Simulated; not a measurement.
# C2H5BO2: single points with varied inputs, part 2 of 2

Gaussian basis; the settings change from run to run.

## 6. r2SCAN50/cc-pVDZ

Set apart from the defaults: atoms shaken by 0.15 Å, D3(BJ) with three-body dispersion.

Contents of in.yaml:

```yaml
crystal:
  periodic: [false, false, false]
  atoms:
    - {symbol: B, position_ang: [0.531941, 0.205656, -0.960712]}
    - {symbol: C, position_ang: [0.937753, -0.586974, 0.342555]}
    - {symbol: O, position_ang: [1.683561, -1.227828, 0.710184]}
    - {symbol: C, position_ang: [-0.591218, -0.169424, 0.777022]}
    - {symbol: O, position_ang: [-0.621396, 0.755168, -0.058076]}
    - {symbol: H, position_ang: [1.262505, 1.281793, -0.736800]}
    - {symbol: H, position_ang: [0.246886, -0.056790, -2.188868]}
    - {symbol: H, position_ang: [-1.157552, -0.935663, 0.871715]}
    - {symbol: H, position_ang: [-0.227202, 0.398570, 1.876420]}
    - {symbol: H, position_ang: [-1.708245, 0.504960, -0.754261]}
basis:
  gaussian: {orbitals: cc-pVDZ}
hamiltonian: {xc: {name: r2SCAN50}, dispersion: d3bjatm}
output: {forces: true}
```

Launch:

```console
$ dft run in.yaml --threads 2 --pin off --events-out ev --progress --plain --max-ram 4352MiB
```

Log (excerpt; [...] marks lines left out):

```text
Functional definition: r2SCAN50
  name "r2SCAN50"
  cite "Bursch, Neugebauer, Ehlert & Grimme, J. Chem. Phys. 156, 134105 (2022) doi:10.1063/5.0086040"
  cite "Furness, Kaplan, Ning, Perdew & Sun, J. Phys. Chem. Lett. 11, 8208 (2020) doi:10.1021/acs.jpclett.0c02405"
  cite "Furness, Kaplan, Ning, Perdew & Sun, J. Phys. Chem. Lett. 11, 9248 (2020) doi:10.1021/acs.jpclett.0c03077"
  parent r2scan
[...]
864 factors; integrals over basis functions are off by at most 1.2e-3 eV
[...]
mean field -6913.07880490 eV, -254.0509602270 hartree, gradient 6.7e-5 eV, S^2 0.000000; 0 other end points of the search recorded, 0 dependent functions left out
[...]
reference -6913.07881008 eV, -254.0509604174 hartree; 19, 19 occupied and 76, 76 virtual orbitals, 864 factors
Total energy: -6913.14147526 eV, -254.0532633200 hartree
Atom 0 at     0.531941     0.205656    -0.960712 Å, force     3.300673     3.570112    -1.963746 eV/Å
Atom 1 at     0.937753    -0.586974     0.342555 Å, force   -15.449682     9.241642    -9.660463 eV/Å
Atom 2 at     1.683561    -1.227828     0.710184 Å, force    14.315935   -11.805834     8.303548 eV/Å
Atom 3 at    -0.591218    -0.169424     0.777022 Å, force     9.267423     1.489895    12.279461 eV/Å
Atom 4 at    -0.621396     0.755168    -0.058076 Å, force    -9.149375     3.658734   -10.435041 eV/Å
Atom 5 at     1.262505     1.281793    -0.736800 Å, force    -0.399440    -1.176459    -1.219589 eV/Å
Atom 6 at     0.246886    -0.056790    -2.188868 Å, force     0.248336     0.015765     1.861532 eV/Å
Atom 7 at    -1.157552    -0.935663     0.871715 Å, force    -4.577480    -5.027587     0.365237 eV/Å
Atom 8 at    -0.227202     0.398570     1.876420 Å, force    -2.286219    -1.952324    -2.334227 eV/Å
Atom 9 at    -1.708245     0.504960    -0.754261 Å, force     4.729829     1.986056     2.803287 eV/Å
Dipole moment:    -0.980209     0.005058    -0.017090 e Å
```

It took 4.6 s on 2 threads of Arm Neoverse V1, shared host.

Largest force 20.431 eV/Å, dipole 4.71 D.

## 7. B2PLYP/aug-pcseg-2

Contents of in.yaml:

```yaml
crystal:
  periodic: [false, false, false]
  atoms:
    - {symbol: B, position_ang: [0.641454, 0.328788, -0.982346]}
    - {symbol: C, position_ang: [0.832551, -0.624372, 0.292638]}
    - {symbol: O, position_ang: [1.614173, -1.414995, 0.738847]}
    - {symbol: C, position_ang: [-0.504481, -0.193819, 0.924682]}
    - {symbol: O, position_ang: [-0.782355, 0.799871, -0.118605]}
    - {symbol: H, position_ang: [1.321442, 1.309101, -1.090867]}
    - {symbol: H, position_ang: [0.263694, -0.193609, -1.998880]}
    - {symbol: H, position_ang: [-1.266411, -0.974835, 0.943952]}
    - {symbol: H, position_ang: [-0.442845, 0.311988, 1.888530]}
    - {symbol: H, position_ang: [-1.593821, 0.600782, -0.595054]}
basis:
  gaussian: {orbitals: aug-pcseg-2}
hamiltonian: {xc: {name: B2PLYP}}
```

Launched as before.

Log (excerpt; [...] marks lines left out):

```text
Functional definition: B2PLYP
  name "B2PLYP"
  cite "Grimme, J. Chem. Phys. 124, 034108 (2006) doi:10.1063/1.2148954"
  cite "Becke, Phys. Rev. A 38, 3098 (1988) doi:10.1103/PhysRevA.38.3098"
  cite "Lee, Yang & Parr, Phys. Rev. B 37, 785 (1988) doi:10.1103/PhysRevB.37.785"
[...]
2128 factors; integrals over basis functions are off by at most 9.1e-4 eV
[...]
mean field -6913.92132369 eV, -254.0819222212 hartree, gradient 7.0e-6 eV, S^2 0.000000; 0 other end points of the search recorded, 0 dependent functions left out
5 core orbitals not correlated: weight in the atoms' cores, before any rotation towards them, 1.000 or more for the frozen orbitals, at most 0.000 for the correlated occupied ones
reference -6913.92151779 eV, -254.0819293546 hartree; 14, 14 occupied and 326, 326 virtual orbitals, 2128 factors
second order -29.59302164 eV of doubles, -0.00000000 eV of singles
Total energy: -6921.91163364 eV, -254.3755606960 hartree
```

Wall time 29 s (2 threads of Arm Neoverse V1, shared host); peak memory 1.6 GiB.

## 8. SPW92/def2-SVP

in.yaml: that of step 7 with these lines changed.

```diff
@@ -14,3 +14,4 @@
 basis:
-  gaussian: {orbitals: aug-pcseg-2}
-hamiltonian: {xc: {name: B2PLYP}}
+  gaussian: {orbitals: def2-SVP}
+hamiltonian: {xc: {name: SPW92}}
+output: {forces: true}
```

Launched as before.

Log (excerpt; [...] marks lines left out):

```text
Functional definition: SPW92
  name "SPW92"
  cite "Dirac, Proc. Camb. Phil. Soc. 26, 376 (1930) doi:10.1017/S0305004100016108"
  cite "Slater, Phys. Rev. 81, 385 (1951) doi:10.1103/PhysRev.81.385"
  cite "Perdew & Wang, Phys. Rev. B 45, 13244 (1992) doi:10.1103/PhysRevB.45.13244"
[...]
1046 factors; their error is unknown
[...]
mean field -6862.39959599 eV, -252.1885336511 hartree, gradient 4.8e-5 eV, S^2 0.000000; 0 other end points of the search recorded, 0 dependent functions left out
[...]
reference -6862.39962587 eV, -252.1885347491 hartree; 19, 19 occupied and 76, 76 virtual orbitals, 1046 factors
Total energy: -6862.39962587 eV, -252.1885347491 hartree
Atom 0 at     0.641454     0.328788    -0.982346 Å, force    -0.573598    -0.126070     0.825730 eV/Å
Atom 1 at     0.832551    -0.624372     0.292638 Å, force    -0.242487     0.297376    -0.197494 eV/Å
Atom 2 at     1.614173    -1.414995     0.738847 Å, force     0.433397    -0.385435     0.163565 eV/Å
Atom 3 at    -0.504481    -0.193819     0.924682 Å, force     0.285835     0.526753    -0.975476 eV/Å
Atom 4 at    -0.782355     0.799871    -0.118605 Å, force     0.946152    -0.096648     0.439363 eV/Å
Atom 5 at     1.321442     1.309101    -1.090867 Å, force     0.351491     0.410307    -0.072167 eV/Å
Atom 6 at     0.263694    -0.193609    -1.998880 Å, force    -0.121712    -0.243314    -0.453590 eV/Å
Atom 7 at    -1.266411    -0.974835     0.943952 Å, force    -0.463386    -0.514294     0.044020 eV/Å
Atom 8 at    -0.442845     0.311988     1.888530 Å, force     0.057096     0.282829     0.650577 eV/Å
Atom 9 at    -1.593821     0.600782    -0.595054 Å, force    -0.672789    -0.151504    -0.424527 eV/Å
Dipole moment:    -1.005604     0.205379     0.112302 e Å
```

It took 1 s on 2 threads of Arm Neoverse V1, shared host.

Largest force 1.145 eV/Å, dipole 4.96 D.

## 9. BLYP/aug-pcseg-2

This run has unrestricted orbitals, finite nuclei, D3(BJ) dispersion.

in.yaml: that of step 8 with these lines changed.

```diff
@@ -14,4 +14,5 @@
 basis:
-  gaussian: {orbitals: def2-SVP}
-hamiltonian: {xc: {name: SPW92}}
+  gaussian: {orbitals: aug-pcseg-2, nuclear_model: gaussian}
+magnetization: {spin_polarized: true, initial_magnetization: 0}
+hamiltonian: {xc: {name: BLYP}, dispersion: d3bj}
 output: {forces: true}
```

Launched as before.

Log (excerpt; [...] marks lines left out):

```text
Functional definition: BLYP
  name "BLYP"
  cite "Becke, Phys. Rev. A 38, 3098 (1988) doi:10.1103/PhysRevA.38.3098"
  cite "Lee, Yang & Parr, Phys. Rev. B 37, 785 (1988) doi:10.1103/PhysRevB.37.785"
[...]
1299 factors; their error is unknown
[...]
mean field -6925.52194102 eV, -254.5082370451 hartree, gradient 1.6e-5 eV, S^2 0.000000; 0 other end points of the search recorded, 0 dependent functions left out
[...]
reference -6925.52236802 eV, -254.5082527371 hartree; 19, 19 occupied and 326, 326 virtual orbitals, 1299 factors
Total energy: -6925.90148373 eV, -254.5221849823 hartree
Atom 0 at     0.641454     0.328788    -0.982346 Å, force     0.295839     0.016714    -0.340294 eV/Å
Atom 1 at     0.832551    -0.624372     0.292638 Å, force    -0.378276     0.597108    -0.549801 eV/Å
Atom 2 at     1.614173    -1.414995     0.738847 Å, force     0.941530    -0.927168     0.509687 eV/Å
Atom 3 at    -0.504481    -0.193819     0.924682 Å, force    -0.206455    -0.392403     0.720247 eV/Å
Atom 4 at    -0.782355     0.799871    -0.118605 Å, force    -0.150171     0.799378    -0.228569 eV/Å
Atom 5 at     1.321442     1.309101    -1.090867 Å, force     0.011665     0.001329    -0.021741 eV/Å
Atom 6 at     0.263694    -0.193609    -1.998880 Å, force     0.013767     0.010267    -0.017429 eV/Å
Atom 7 at    -1.266411    -0.974835     0.943952 Å, force    -0.107458    -0.099207     0.023127 eV/Å
Atom 8 at    -0.442845     0.311988     1.888530 Å, force    -0.004663     0.055356     0.144943 eV/Å
Atom 9 at    -1.593821     0.600782    -0.595054 Å, force    -0.415778    -0.061373    -0.240170 eV/Å
Dipole moment:    -0.974989     0.238584     0.080145 e Å
```

Wall time 16 s (2 threads of Arm Neoverse V1, shared host); peak memory 0.62 GiB.

Largest force 1.416 eV/Å, dipole 4.84 D, ⟨S²⟩ 0.000.

## 10. The runs in one table

```
             level  charge  multiplicity  geometry  functions  energy (eV)   time
    wB97/def2-SVPD       1             2   relaxed        146    -6909.341   14 s
      wB97X/STO-3G       0             1   relaxed         30    -6832.999  2.2 s
 wB97X/def2-mTZVPP       0             3    shaken        130    -6918.405   30 s
  B3LYP5/def2-SVPD       0             3   relaxed        146    -6913.023  7.5 s
  r2SCAN50/cc-pVDZ       0             1    shaken         95    -6913.141  4.6 s
B2PLYP/aug-pcseg-2       0             1   relaxed        345    -6921.912   29 s
    SPW92/def2-SVP       0             1   relaxed         95    -6862.400    1 s
  BLYP/aug-pcseg-2       0             1   relaxed        345    -6925.901   16 s
```

## 11. Summary of results

What follows sums up all 2 parts.

```
                                         quantity                    value
                                             runs                        8
                                         quickest      SPW92/def2-SVP, 1 s
                                          slowest  wB97X/def2-mTZVPP, 30 s
spread of total energies, same state and geometry                  92.9 eV
                  dipole, same state and geometry           4.50 to 4.96 D
```

**Reading.** Run time spans a factor of 30, from SPW92/def2-SVP to wB97X/def2-mTZVPP. The jobs differ in tasks and options as well as level. The totals spread over 93 eV; they can't be compared across methods or bases. At the PBE0-D4/def2-TZVP geometry and in the same state, runs without warnings or point charges leave forces up to 4.55 eV/Å (wB97X/STO-3G), against 20.4 eV/Å where the atoms were moved. At that geometry and state the dipole changes by 10 % between the lowest and highest value.
